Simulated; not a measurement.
# Y5Sn3: one candidate structure, part 2 of 4

Where does Y5Sn3 go from the start given, structure reported for this formula (P6_3/mcm, No. 193)?

DFT PBE, scalar-relativistic, plane waves, PAW.

## (3) A loose first relaxation

Edit input.yaml of step 2 so:

```diff
@@ -35 +35,6 @@
   eigenvalues: true
+relax:
+  adjacent_minimum: "off"
+  f_tol: 0.04
+  max_steps: 70
+  cell: { stress_tol: 0.4 }
```

Started as:

```console
$ dft run input.yaml --threads 1 --pin off --max-ram 2560MiB --backend cpu --events-out ev --progress --plain --runs-dir out
```

Log:

```text
Warning: RAYON_NUM_THREADS=1 ignored (pool sized by the plan → 1); use --threads N
Engine: dft, x86_64-unknown-linux-gnu
Pseudopotentials: kind: paw
Pseudopotential: Y, paw, valence charge 11, recommended cutoff 420 eV (normal), Y.paw
Pseudopotential: Sn, paw, valence charge 14, recommended cutoff 420 eV (normal), Sn.paw
Functional definition: PBE
  parameter kappa = 0.804
  parameter beta = 0.06672455060314922
  exchange = pbe_x(kappa = kappa, mu = beta*pi^2/3)
  correlation = pbe_c(beta = beta)
Crystal: 16 atoms, lattice volume = 448.557 Å³
Basis set: ecut = 420 eV, 8751 PW (Γ), exchange–correlation on 120×120×90 points (8 copies of the dense FFT grid, shifted against one another)
Bands: 117, of which v1, the nominal top of the filled ones, is band 97 counted from 1 (96 counted from 0)
Symmetry: 24 space group operations
Space group: P63/mcm (ITA 193), of the structure as read, at distance tolerance 7.7e-5 Å
k-points: 9 of 36
Non-local potential: Y, projectors of the file, l = 0: 3, l = 1: 2, l = 2: 2, l = 3: 1
Non-local potential: Sn, projectors of the file, l = 0: 2, l = 1: 2, l = 2: 2, l = 3: 2
PAW form: soft (Blöchl's): semilocal exchange-correlation on the pseudo side does not see the compensation charge
PAW one-centre angular grid: Y, 590 points (default); XC on 64 Gauss nodes
PAW one-centre angular grid: Sn, 590 points (default); XC on 64 Gauss nodes
Initial density: superposition of atomic densities (neutral atoms: chi_scale 0, normalization atom), corrected by the library's trained network
Initial wavefunctions: pseudopotential atomic-orbital guess
Functional: x = pbe(κ = 0.804, μ = 0.2195149727645171), c = pbe(β = 0.06672455060314922)
SCF iter   1: F=—  HF=-74644.211139 eV  |F-HF|=—  |Δ(HF+E_count)|=         —  Δρ=2.70e-3  dr2=1.20e-1  ethr=1.77e-3  ⟨swp⟩=6.6  Hψ=4003  notcnv=0
preconditioner: auto → Kerker (q_TF=auto, 2.373 Å⁻¹)  [metal: Δε(μ)=0.046 eV  Ē_g=17.391 eV  σ=0.100 eV  W_gap=0.25  n_scr=106 (ndim 8)  ℏωp=23.1 eV  f_vac=0.000  D(μ)=8.88/eV (n_scr^D=56)]
SCF iter   2: F=—  HF=-74644.210427 eV  |F-HF|=—  |Δ(HF+E_count)|=   7.12e-4  Δρ=1.71e-3  dr2=5.49e-2  ethr=6.21e-5  ⟨swp⟩=2.0  Hψ=1358  notcnv=0
SCF iter   3: F=—  HF=-74644.203857 eV  |F-HF|=—  |Δ(HF+E_count)|=   6.57e-3  Δρ=3.36e-4  dr2=1.18e-3  ethr=2.83e-5  ⟨swp⟩=2.0  Hψ=1100  notcnv=0
SCF iter   4: F=—  HF=-74644.203597 eV  |F-HF|=—  |Δ(HF+E_count)|=   2.60e-4  Δρ=1.39e-4  dr2=1.83e-4  ethr=6.09e-7  ⟨swp⟩=2.0  Hψ=1499  notcnv=0
SCF iter   5: F=—  HF=-74644.203560 eV  |F-HF|=—  |Δ(HF+E_count)|=   3.72e-5  Δρ=4.60e-5  dr2=1.91e-5  ethr=9.43e-8  ⟨swp⟩=2.0  Hψ=1216  notcnv=0
SCF iter   6: F=—  HF=-74644.203748 eV  |F-HF|=—  |Δ(HF+E_count)|=   1.88e-4  Δρ=1.15e-5  dr2=1.21e-6  ethr=9.85e-9  ⟨swp⟩=2.0  Hψ=1196  notcnv=0
SCF iter   7: F=-74644.203748 eV  HF=-74644.203748 eV  |F-HF|=6.02e-9  |Δ(HF+E_count)|=   1.06e-7  Δρ=2.97e-6  dr2=4.55e-8  ethr=5.15e-11  ⟨swp⟩=10.2  Hψ=4505  notcnv=0
SCF 1 converged in 7 iterations: F = -74644.203748 eV  dr2 = 4.55e-8
relax step   1: F+E_penalty+E_count = -74644.20374801 eV  Δ(F+E_penalty+E_count) = +0.000e0 eV  max|allowed force component| = 4.463e-1 eV/Å  Δτ_max = 0.0000 Å  P = +1.992 GPa  Ω = 448.557 Å³  (7 SCF iters, dr2 threshold 1.00e-7 eV, accepted)
Crystal: 16 atoms, lattice volume = 465.186 Å³
Basis set: ecut = 420 eV, 9105 PW (Γ), exchange–correlation on 120×120×90 points (8 copies of the dense FFT grid, shifted against one another)
Initial density: handed on by an earlier stage of this run
Initial wavefunctions: those handed on with the density
iter 1 solved again at ethr=7.45e-4 eV; its pass at ethr=3.10e-3 eV (dr2=1.44e0 eV) is discarded
SCF iter   1: F=—  HF=-74644.554644 eV  |F-HF|=—  |Δ(HF+E_count)|=         —  Δρ=6.29e-3  dr2=1.45e0  ethr=7.45e-4  ⟨swp⟩=1.0  Hψ=5948  notcnv=0
preconditioner: auto → Kerker (q_TF=auto, 2.358 Å⁻¹)  [metal: Δε(μ)=0.062 eV  Ē_g=4.297 eV  σ=0.100 eV  W_gap=0.31  n_scr=106 (ndim 8)  ℏωp=12.7 eV  f_vac=0.000  D(μ)=8.82/eV (n_scr^D=44)]
SCF iter   2: F=—  HF=-74644.429402 eV  |F-HF|=—  |Δ(HF+E_count)|=   1.25e-1  Δρ=3.84e-3  dr2=5.69e-1  ethr=7.45e-4  ⟨swp⟩=1.0  Hψ=1053  notcnv=0
SCF iter   3: F=—  HF=-74644.342126 eV  |F-HF|=—  |Δ(HF+E_count)|=   8.73e-2  Δρ=1.01e-3  dr2=2.37e-2  ethr=2.93e-4  ⟨swp⟩=2.3  Hψ=1391  notcnv=0
SCF iter   4: F=—  HF=-74644.336486 eV  |F-HF|=—  |Δ(HF+E_count)|=   5.64e-3  Δρ=3.98e-4  dr2=2.05e-3  ethr=1.22e-5  ⟨swp⟩=2.0  Hψ=1368  notcnv=0
SCF iter   5: F=—  HF=-74644.335927 eV  |F-HF|=—  |Δ(HF+E_count)|=   5.60e-4  Δρ=1.41e-4  dr2=1.24e-4  ethr=1.06e-6  ⟨swp⟩=2.0  Hψ=1532  notcnv=0
SCF iter   6: F=—  HF=-74644.336105 eV  |F-HF|=—  |Δ(HF+E_count)|=   1.79e-4  Δρ=3.33e-5  dr2=7.93e-6  ethr=6.38e-8  ⟨swp⟩=2.0  Hψ=1507  notcnv=0
SCF iter   7: F=-74644.336104 eV  HF=-74644.336105 eV  |F-HF|=2.89e-7  |Δ(HF+E_count)|=   9.00e-7  Δρ=1.02e-5  dr2=6.52e-7  ethr=8.25e-10  ⟨swp⟩=12.0  Hψ=4885  notcnv=0
SCF 2 converged in 7 iterations: F = -74644.336104 eV  dr2 = 6.52e-7
relax step   2: F+E_penalty+E_count = -74644.33610427 eV  Δ(F+E_penalty+E_count) = -1.324e-1 eV  max|allowed force component| = 3.264e-1 eV/Å  Δτ_max = 0.1477 Å  P = -1.032 GPa  Ω = 465.186 Å³  energy of the carried Pulay correction = -1.290e-3 eV  (7 SCF iters, dr2 threshold 1.60e-6 eV, accepted)
Crystal: 16 atoms, lattice volume = 460.225 Å³
Basis set: ecut = 420 eV, 8973 PW (Γ), exchange–correlation on 120×120×90 points (8 copies of the dense FFT grid, shifted against one another)
iter 1 solved again at ethr=1.00e-4 eV; its pass at ethr=3.10e-3 eV (dr2=1.94e-1 eV) is discarded
SCF iter   1: F=—  HF=-74644.447160 eV  |F-HF|=—  |Δ(HF+E_count)|=         —  Δρ=2.44e-3  dr2=1.90e-1  ethr=1.00e-4  ⟨swp⟩=1.0  Hψ=5461  notcnv=0
preconditioner: auto → Kerker (q_TF=auto, 2.362 Å⁻¹)  [metal: Δε(μ)=0.033 eV  Ē_g=4.384 eV  σ=0.100 eV  W_gap=0.18  n_scr=106 (ndim 8)  ℏωp=12.7 eV  f_vac=0.000  D(μ)=7.67/eV (n_scr^D=44)]
SCF iter   2: F=—  HF=-74644.430436 eV  |F-HF|=—  |Δ(HF+E_count)|=   1.67e-2  Δρ=1.48e-3  dr2=7.33e-2  ethr=9.77e-5  ⟨swp⟩=1.0  Hψ=1053  notcnv=0
SCF iter   3: F=—  HF=-74644.418985 eV  |F-HF|=—  |Δ(HF+E_count)|=   1.15e-2  Δρ=3.12e-4  dr2=2.57e-3  ethr=3.78e-5  ⟨swp⟩=2.0  Hψ=1236  notcnv=0
SCF iter   4: F=—  HF=-74644.418440 eV  |F-HF|=—  |Δ(HF+E_count)|=   5.45e-4  Δρ=1.38e-4  dr2=2.42e-4  ethr=1.32e-6  ⟨swp⟩=2.0  Hψ=1271  notcnv=0
SCF iter   5: F=—  HF=-74644.418606 eV  |F-HF|=—  |Δ(HF+E_count)|=   1.66e-4  Δρ=4.60e-5  dr2=1.35e-5  ethr=1.25e-7  ⟨swp⟩=2.0  Hψ=1570  notcnv=0
SCF iter   6: F=-74644.418602 eV  HF=-74644.418602 eV  |F-HF|=3.61e-7  |Δ(HF+E_count)|=   4.23e-6  Δρ=1.27e-5  dr2=1.16e-6  ethr=8.25e-10  ⟨swp⟩=10.2  Hψ=4800  notcnv=0
SCF 3 converged in 6 iterations: F = -74644.418602 eV  dr2 = 1.16e-6
relax step   3: F+E_penalty+E_count = -74644.41860176 eV  Δ(F+E_penalty+E_count) = -8.250e-2 eV  max|allowed force component| = 5.090e-2 eV/Å  Δτ_max = 0.0633 Å  P = -0.149 GPa  Ω = 460.225 Å³  energy of the carried Pulay correction = -9.099e-4 eV  (6 SCF iters, dr2 threshold 1.60e-6 eV, accepted)
[... 11 lines left out ...]
relax step   4: F+E_penalty+E_count = -74644.42226291 eV  Δ(F+E_penalty+E_count) = -3.661e-3 eV  max|allowed force component| = 9.862e-3 eV/Å  Δτ_max = 0.0109 Å  P = +0.043 GPa  Ω = 458.659 Å³  energy of the carried Pulay correction = -7.891e-4 eV  (6 SCF iters, dr2 threshold 1.62e-7 eV, accepted)
Initial wavefunctions: pseudopotential atomic-orbital guess (no wavefunctions were taken with the density)
iter 1 solved again at ethr=2.82e-7 eV; its pass at ethr=3.10e-3 eV (dr2=5.47e-4 eV) is discarded
SCF iter   1: F=—  HF=-74644.422796 eV  |F-HF|=—  |Δ(HF+E_count)|=         —  Δρ=1.54e-5  dr2=1.45e-7  ethr=2.82e-7  ⟨swp⟩=4.0  Hψ=6504  notcnv=0
eigensolver tolerance schedule: the retry pair's looser diagonalisation over-reported the residual by 3770.11 of it (diagonalisation noise at 0.52 of the residual, at the tolerance the schedule requests for it); recorded, not acted on — ethr = c·dr2/N_el stays at c = 1.0e-1
preconditioner: auto → Kerker (q_TF=auto, 2.364 Å⁻¹)  [metal: Δε(μ)=0.024 eV  Ē_g=4.379 eV  σ=0.100 eV  W_gap=0.13  n_scr=106 (ndim 8)  ℏωp=12.7 eV  f_vac=0.000  D(μ)=6.63/eV (n_scr^D=26)]
SCF iter   2: F=—  HF=-74644.422982 eV  |F-HF|=—  |Δ(HF+E_count)|=   1.87e-4  Δρ=7.88e-6  dr2=5.00e-8  ethr=7.48e-11  ⟨swp⟩=3.4  Hψ=2168  notcnv=0
SCF iter   3: F=-74644.422983 eV  HF=-74644.422983 eV  |F-HF|=6.13e-9  |Δ(HF+E_count)|=   4.60e-7  Δρ=1.47e-6  dr2=5.15e-9  ethr=5.28e-12  ⟨swp⟩=6.3  Hψ=4399  notcnv=0
SCF 5 converged in 3 iterations: F = -74644.422983 eV  dr2 = 5.15e-9
relax step   5: F+E_penalty+E_count = -74644.42298294 eV  Δ(F+E_penalty+E_count) = -7.200e-4 eV  max|allowed force component| = 9.871e-3 eV/Å  Δτ_max = 0.0000 Å  P = +0.043 GPa  Ω = 458.659 Å³  stress off target by 6.54e-2 GPa  SCF on the basis re-selected at this cell (its energy is not comparable with the rows above)  (3 SCF iters)
basis re-selected at this cell: Δ(F+E_penalty+E_count) = -7.200e-4 eV, ΔP = -0.001 GPa vs the last step (what re-selecting the basis moved, of the pressure what is left beyond the Pulay correction that the steps carried, after the strain that the cell walked since its last selection, with what the two solves' SCF thresholds leave and, on support functions, any second-order correction that the steps lacked; it is no measure of the basis error at this ecutwfc). This SCF's stress stands 6.54e-2 GPa from its target on what of the cell is left free (relax.cell.stress_tol is 4.00e-1 GPa) and its largest allowed force component is 9.87e-3 eV/Å (relax.f_tol is 4.00e-2 eV/Å): within both
SCF converged after 3 iterations
Free energy (F): -74644.422983 eV
Harris-Foulkes:  -74644.422983 eV  (|F-HF|=6.13e-9)
Internal energy: -74644.389844 eV  (E = F + TS)
E sigma→0 (E₀):  -74644.406414 eV
Entropy (-TS):   -0.033139 eV (-2.071 meV/atom)
Fermi energy:    10.582508 eV
--- Per-component energies (eV) ---
  E_band       = -1567.797201
  E_kinetic    = 4177.897035
  E_local      = -11613.358883  (includes V_loc(G=0)·N_el)
  E_nonlocal   = 303.589042
  E_hartree    = 5409.749270
  E_xc         = -4030.292580
  E_vxc        = -2570.978421  (∫ρ·V_xc dr)
  E_paw        = -53083.411914  (= ΣΔE_a)
  E_vpaw       = -2684.440847  (= ΣTr[D̂ρ^β])
  E_aug_tail   = 0.000029  (compensation charges beyond the density's cutoff)
  E_ewald      = -15808.561843
  E_smearing   = -0.033139  (= −TS)
  E_closure    = -0.000000  (closes the sum)
  Σ components = -74644.422983   (vs F -74644.422983, Δ=0.00e0)
--- Forces (eV/Å), atoms counted from 1 ---
  atom   1  Y     -0.00089285     0.00000000    -0.00000000
  atom   2  Y     -0.00044642    -0.00077323     0.00000000
  atom   3  Y      0.00044642    -0.00077323     0.00000000
  atom   4  Y      0.00089285    -0.00000000     0.00000000
  atom   5  Y      0.00044642     0.00077323    -0.00000000
  atom   6  Y     -0.00044642     0.00077323    -0.00000000
  atom   7  Y      0.00000000     0.00000000     0.00000000
  atom   8  Y      0.00000000    -0.00000000    -0.00000000
  atom   9  Y     -0.00000000     0.00000000    -0.00000000
  atom  10  Y     -0.00000000     0.00000000     0.00000000
  atom  11  Sn    -0.00987089     0.00000000     0.00000000
  atom  12  Sn    -0.00493545    -0.00854844    -0.00000000
  atom  13  Sn     0.00493545    -0.00854844    -0.00000000
  atom  14  Sn     0.00987089    -0.00000000    -0.00000000
  atom  15  Sn     0.00493545     0.00854844     0.00000000
  atom  16  Sn    -0.00493545     0.00854844     0.00000000
  max |Σ_I F_I| component: 2.17e-17 eV/Å
--- Stress (GPa, compression-positive) ---
        0.031087      -0.000000       0.000000
       -0.000000       0.031087      -0.000000
        0.000000      -0.000000       0.065405
  P = ⅓ Tr σ = 0.0425 GPa (0.425 kbar)
--- Band table (eV; the first three rows and the last of 9) ---
  k-point 0: bands = ["-32.3116", "-32.2980", "-32.2976", "-32.2976", "-32.2912", "-32.2912", "-32.1633", "-32.1628", "-32.1019", "-32.1018", "-12.5407", "-12.5265", "-12.3934", "-12.3934", "-12.3720", "-12.3671", "-12.3562", "-12.3562", "-12.3245", "-12.3245", "-12.3205", "-12.3080", "-12.2749", "-12.2749", "-12.2497", "-12.2497", "-12.2478", "-12.2438", "-12.2438", "-12.2097", "-12.1610", "-12.1610", "-12.1500", "-12.1500", "-12.1282", "-12.1282", "-12.1146", "-12.1146", "-11.8683", "-11.8588", "-10.0914", "-10.0854", "-10.0786", "-10.0786", "-10.0786", "-10.0776", "-10.0776", "-10.0710", "-10.0660", "-10.0660", "-10.0646", "-10.0646", "-10.0615", "-10.0613", "-10.0613", "-10.0544", "-10.0544", "-10.0522", "-10.0505", "-10.0505", "-10.0454", "-10.0451", "-10.0451", "-10.0404", "-10.0391", "-10.0391", "-10.0368", "-10.0368", "-10.0292", "-10.0291", "2.1298", "3.3253", "3.3253", "3.9799", "3.9799", "4.0504", "6.6559", "7.2896", "7.6671", "7.6671", "7.9396", "8.1659", "8.1659", "8.4158", "8.4158", "9.0965", "9.0965", "9.5267", "9.5916", "9.5916", "9.6156", "9.7076", "9.8398", "9.8398", "10.2120", "10.2349", "10.3174", "10.3174", "10.3347", "10.9532", "10.9690", "10.9690", "11.1975", "11.5860", "11.5860", "11.7246", "11.9767", "11.9767", "12.2418", "12.2418", "12.3246", "13.1439", "13.1439", "13.4187", "13.4187", "13.7406", "13.7406"]
  k-point 1: bands = ["-32.3096", "-32.3000", "-32.2967", "-32.2967", "-32.2922", "-32.2922", "-32.1544", "-32.1540", "-32.1109", "-32.1109", "-12.4579", "-12.4390", "-12.4036", "-12.4036", "-12.3742", "-12.3742", "-12.3669", "-12.3541", "-12.3099", "-12.3018", "-12.2954", "-12.2954", "-12.2679", "-12.2679", "-12.2522", "-12.2436", "-12.2436", "-12.2434", "-12.2434", "-12.2307", "-12.1609", "-12.1609", "-12.1496", "-12.1496", "-12.1325", "-12.1325", "-12.1258", "-12.1258", "-11.9669", "-11.9610", "-10.0882", "-10.0851", "-10.0840", "-10.0786", "-10.0786", "-10.0786", "-10.0786", "-10.0705", "-10.0705", "-10.0684", "-10.0654", "-10.0654", "-10.0633", "-10.0596", "-10.0596", "-10.0542", "-10.0542", "-10.0496", "-10.0496", "-10.0496", "-10.0470", "-10.0452", "-10.0452", "-10.0365", "-10.0365", "-10.0364", "-10.0362", "-10.0362", "-10.0317", "-10.0297", "2.3421", "3.4338", "3.4338", "3.6477", "3.9142", "3.9142", "6.9502", "7.3848", "7.3848", "7.7646", "7.9562", "7.9562", "8.1871", "8.7648", "8.9313", "8.9313", "9.0752", "9.0752", "9.4987", "9.5685", "9.6423", "9.6423", "9.7729", "9.7729", "9.8364", "10.3806", "10.3946", "10.3946", "10.7914", "10.7914", "11.0744", "11.1424", "11.2260", "11.5235", "11.7635", "11.7635", "11.9236", "11.9236", "12.4572", "12.4572", "13.0631", "13.0631", "13.1282", "13.3186", "13.3186", "13.5211", "13.5211"]
  k-point 2: bands = ["-32.3047", "-32.3047", "-32.2944", "-32.2944", "-32.2944", "-32.2944", "-32.1327", "-32.1327", "-32.1326", "-32.1326", "-12.3997", "-12.3997", "-12.3997", "-12.3997", "-12.3729", "-12.3729", "-12.2964", "-12.2964", "-12.2796", "-12.2796", "-12.2598", "-12.2598", "-12.2598", "-12.2598", "-12.2468", "-12.2468", "-12.2468", "-12.2468", "-12.1935", "-12.1935", "-12.1881", "-12.1881", "-12.1531", "-12.1531", "-12.1531", "-12.1531", "-12.1392", "-12.1392", "-12.1392", "-12.1392", "-10.0860", "-10.0860", "-10.0796", "-10.0796", "-10.0791", "-10.0791", "-10.0791", "-10.0791", "-10.0701", "-10.0701", "-10.0701", "-10.0701", "-10.0564", "-10.0564", "-10.0564", "-10.0564", "-10.0545", "-10.0545", "-10.0469", "-10.0469", "-10.0469", "-10.0469", "-10.0393", "-10.0393", "-10.0348", "-10.0348", "-10.0348", "-10.0348", "-10.0319", "-10.0319", "2.9164", "2.9164", "3.6923", "3.6923", "3.6923", "3.6923", "7.4882", "7.4882", "7.4882", "7.4882", "7.7271", "7.7271", "8.5977", "8.5977", "8.9873", "8.9873", "9.1538", "9.1538", "9.1538", "9.1538", "9.7740", "9.7740", "9.7740", "9.7740", "10.0615", "10.0615", "10.5611", "10.5611", "10.5611", "10.5611", "11.5969", "11.5969", "11.6774", "11.6774", "11.8283", "11.8283", "11.8283", "11.8283", "12.8767", "12.8767", "12.8767", "12.8767", "12.8807", "12.8807", "13.3666", "13.3666", "13.3666"]
  k-point 8: bands = ["-32.3044", "-32.3044", "-32.2946", "-32.2946", "-32.2946", "-32.2946", "-32.1326", "-32.1326", "-32.1326", "-32.1326", "-12.3800", "-12.3800", "-12.3800", "-12.3800", "-12.3769", "-12.3769", "-12.3097", "-12.3097", "-12.2996", "-12.2996", "-12.2685", "-12.2685", "-12.2685", "-12.2685", "-12.2544", "-12.2544", "-12.2544", "-12.2544", "-12.1779", "-12.1779", "-12.1779", "-12.1779", "-12.1506", "-12.1506", "-12.1461", "-12.1461", "-12.1421", "-12.1421", "-12.1421", "-12.1421", "-10.0833", "-10.0833", "-10.0810", "-10.0810", "-10.0810", "-10.0810", "-10.0743", "-10.0743", "-10.0743", "-10.0743", "-10.0690", "-10.0690", "-10.0569", "-10.0569", "-10.0569", "-10.0569", "-10.0540", "-10.0540", "-10.0474", "-10.0474", "-10.0474", "-10.0474", "-10.0372", "-10.0372", "-10.0372", "-10.0372", "-10.0357", "-10.0357", "-10.0298", "-10.0298", "3.3770", "3.3770", "3.3770", "3.3770", "3.4572", "3.4572", "7.2998", "7.2998", "7.5780", "7.5780", "7.5780", "7.5780", "8.9558", "8.9558", "8.9558", "8.9558", "9.0999", "9.0999", "9.5955", "9.5955", "9.5955", "9.5955", "9.8545", "9.8545", "10.3258", "10.3258", "10.8744", "10.8744", "10.8744", "10.8744", "11.3093", "11.3093", "11.6731", "11.6731", "11.6731", "11.6731", "11.8665", "11.8665", "12.3507", "12.3507", "12.7661", "12.7661", "12.7661", "12.7661", "12.8229", "12.8229", "13.1125"]
--- Relaxed structure (4 steps of the walk, 4 accepted, 1 SCFs on fresh bases) ---
  F+E_penalty+E_count = -74644.42298294 eV   max|allowed force component| = 9.871e-3 eV/Å   (the final SCF, on the basis selected at the relaxed cell)
  cell:  # Å, volume = 458.6591 Å³
    - [8.973341072024436, -2.9098738623630205e-11, 2.2396946036576714e-34]
    - [-4.486670535987017, 7.771141325209998, 1.4663292628372533e-34]
    - [1.6444217713227787e-34, 2.1925623617637045e-34, 6.577350499272949]
  atoms:
    - { symbol: Y, position: [0.23929309046046393, -4.936676211941449e-19, 0.25000000000000006] }
    - { symbol: Y, position: [0.23929309046046388, 0.23929309046046388, 0.75] }
    - { symbol: Y, position: [-8.108179043175176e-36, 0.23929309046046393, 0.25000000000000006] }
    - { symbol: Y, position: [0.7607069095395361, -2.5169546715676677e-19, 0.75] }
    - { symbol: Y, position: [0.760706909539536, 0.7607069095395359, 0.25000000000000006] }
    - { symbol: Y, position: [-1.6653345369377348e-16, 0.7607069095395359, 0.75] }
    - { symbol: Y, position: [0.3333333333333333, 0.6666666666666667, -2.8775871501157584e-35] }
    - { symbol: Y, position: [0.6666666666666667, 0.3333333333333333, 0.5000000000000001] }
    - { symbol: Y, position: [0.6666666666666667, 0.3333333333333333, 7.558462247637392e-35] }
    - { symbol: Y, position: [0.3333333333333333, 0.6666666666666667, 0.5000000000000001] }
    - { symbol: Sn, position: [0.605406692409628, -3.431759471526911e-19, 0.25000000000000006] }
    - { symbol: Sn, position: [0.605406692409628, 0.605406692409628, 0.75] }
    - { symbol: Sn, position: [-5.551115123125783e-17, 0.605406692409628, 0.25000000000000006] }
    - { symbol: Sn, position: [0.39459330759037203, -4.021871412991948e-19, 0.75] }
    - { symbol: Sn, position: [0.39459330759037203, 0.39459330759037203, 0.25000000000000006] }
    - { symbol: Sn, position: [5.551115123125783e-17, 0.3945933075903721, 0.75] }
```

It took 88 s on 1 thread of Intel Xeon 6975P-C (Granite Rapids), shared host; peak memory 0.94 GiB.

Step by step:

```
step  energy from step 1 (eV/cell)  largest force component (eV/Å)  pressure (GPa)  volume (Å³)
   1                        0.0000                          0.4463            1.99       448.56
   2                       -0.1324                          0.3264           -1.03       465.19
   3                       -0.2149                          0.0509           -0.15       460.23
   4                       -0.2185                          0.0099            0.04       458.66
   5                       -0.2192                          0.0099            0.04       458.66
```

Step 1 is the start. Step 5 repeats the geometry before it on a plane-wave basis chosen anew for that cell, so its energy need not be comparable with the rows above.

|  | before | after | change |
| --- | --- | --- | --- |
| a (Å) | 8.902 | 8.973 | +0.8 % |
| b (Å) | 8.902 | 8.973 | +0.8 % |
| c (Å) | 6.536 | 6.577 | +0.6 % |
| volume (Å³/atom) | 28.03 | 28.67 | +2.3 % |
| shortest distance (Å) | 3.046 | 3.090 | +1.4 % |
| space group (0.01 Å) | P6_3/mcm | P6_3/mcm | same |

Forces and stress were held to the start's 24 operations: a distortion of lower symmetry was not tested.

(Continued in part 3 of 4.)
